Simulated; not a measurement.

The script, `run_robust.py`:
```python
"""Stop the SCF of TmMg from a callback once the residual is small."""

import logging
import sys

import dft as az
from ase import Atoms

logging.basicConfig(stream=sys.stdout, format="%(levelname)s %(message)s")
logger = logging.getLogger("tmmg")
logger.setLevel(logging.INFO)

atoms = Atoms(
    ["Tm", "Mg"],
    scaled_positions=[
        (0.5, 0.5, 0.5),
        (0.0, 0.0, 0.0),
    ],
    cell=[
        (3.749, 0.0, 0.0),
        (0.0, 3.749, 0.0),
        (0.0, 0.0, 3.749),
    ],
    pbc=True,
)
atoms.set_initial_magnetic_moments([2, 0.0])
system = az.Crystal.from_ase(atoms)

setup = (
    system.calculation()
    .functional("pbe")  # level of theory
    .occupations("Marzari-Vanderbilt", width=0.15)
    .spin("collinear")  # two spin channels
    .basis(34 * az.Ry)
    .kpoints(6, 6, 6)  # sampling of the Brillouin zone
)

token = az.CancelToken()


def watch(event):
    if event["event"] == "scf_iter":
        row = event["data"]
        logger.info(f"iteration {row['iter']:2d}  Harris-Foulkes {row['harris_foulkes_ev']:.5f} eV  residual {row['dr2_ev']:.2e} eV")
        if row["dr2_ev"] < 1e-3:
            token.cancel()


try:
    setup.session().plan().execute(on_event=watch, cancel=token)
    logger.info("finished before the stop was seen")
except az.CancelledError:
    logger.info("stopped by the token")
```

Output of `python run_robust.py`:
```text
INFO iteration  1  Harris-Foulkes -14835.41802 eV  residual 1.49e-01 eV
INFO iteration  2  Harris-Foulkes -14835.42562 eV  residual 6.55e-02 eV
INFO iteration  3  Harris-Foulkes -14835.59095 eV  residual 2.94e-02 eV
INFO iteration  4  Harris-Foulkes -14835.54356 eV  residual 2.61e-02 eV
INFO iteration  5  Harris-Foulkes -14835.57159 eV  residual 1.25e-02 eV
INFO iteration  6  Harris-Foulkes -14835.54799 eV  residual 4.28e-03 eV
INFO iteration  7  Harris-Foulkes -14835.55218 eV  residual 2.68e-03 eV
INFO iteration  8  Harris-Foulkes -14835.55675 eV  residual 3.54e-04 eV
INFO stopped by the token
```

`input.yaml`:
```yaml
crystal:
  lattice:
    - [3.749, 0.0, 0.0]
    - [0.0, 3.749, 0.0]
    - [0.0, 0.0, 3.749]
  atoms:
    - { symbol: Tm, position: [0.5, 0.5, 0.5], spin: 2.0 }
    - { symbol: Mg, position: [0.0, 0.0, 0.0], spin: 0.0 }
basis:
  ecutwfc: 462.593566181796
kpoints:
  mp_grid:
    grid: [6, 6, 6]
hamiltonian:
  xc: pbe
magnetization:
  spin_polarized: true
scf:
  occupations:
    method: cold
    width: 0.15
```

What to keep in mind:
- Total energies depend on the potentials; only differences at equal settings carry meaning. A total without «per atom» is that of the cell as typed.
- Open f shells: without a Hubbard U, without spin-orbit coupling; the state reached hangs on the start and needn't be the lowest.
- The starting cell is as deposited in a crystallographic database; the results hold for this polymorph, which needn't be the stable one.

(Lines on the test bed's own set-up are left out of the output.)

Timing: of two timed runs behind this (inputs of 2 atoms; 1 unconverged or failed), the shorter lasted 1.7 s of wall time and the longer 2.1 s, on one thread of Intel Xeon 6975P-C (Granite Rapids). The hosts were shared with other jobs. The program was a development build.
